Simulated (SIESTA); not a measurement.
The system is HfB.

```
Hf B
1.0
     0.00000    2.31000    2.31000
     2.31000    0.00000    2.31000
     2.31000    2.31000    0.00000
Hf B
1 1
Direct
  0.50000 0.50000 0.50000
  0.00000 0.00000 0.00000
```

Base run:

```yaml
Program: SIESTA 5.4.2
Functional: vdW-DF-C09
Potentials_or_basis: PseudoDojo 0.4 standard (PBE files)
Basis: DZP (energy shift 0.003 Ry; two zetas on semicore shells)
Grid_cutoff: 800 Ry
Energy_shift: 0.003 Ry
k_mesh: 10 × 10 × 10
Occupations: fermi-dirac, width 0.05 eV
Spin: no spin polarisation
```

Its results: band gap on the k mesh none (metal or under the smearing width); pressure 26.6 GPa.

Problem. After a change of settings the same cell gave: band gap on the k mesh none (metal or under the smearing width); pressure 36.9 GPa. Which change was it?
A. functional from vdW-DF-C09 to vdW-DF-cx
B. functional from vdW-DF-C09 to vdW-DF
C. functional from vdW-DF-C09 to optB88-vdW
D. functional from vdW-DF-C09 to vdW-DF2

Solution. B.

Caveats: short orbitals over semicore shells can move pressures by several GPa; the potentials were made for another functional, which shifts forces and pressure; spin-orbit coupling is left out, which moves the levels of the heavy elements; the basis of atomic orbitals isn't converged, which shifts pressures, moduli and gaps; the pressure on the cell as given is tens of GPa (some runs).

Runs at the PBE level aren't shown here.

Wall time of the runs with 2 atoms in the input: vdW-DF2 band structure, 83 s; optB88-vdW band structure, 88 s; vdW-DF-C09 band structure, 90 s; vdW-DF-cx band structure, 91 s; vdW-DF band structure, 98 s. They ran on one thread of Intel Xeon 6975P-C (Granite Rapids). Launch command of the longest: `siesta < HfB.fdf > HfB.out 2>&1`. The times give a sense of scale, and aren't a controlled comparison. The hosts were shared with other jobs, which can slow a run.
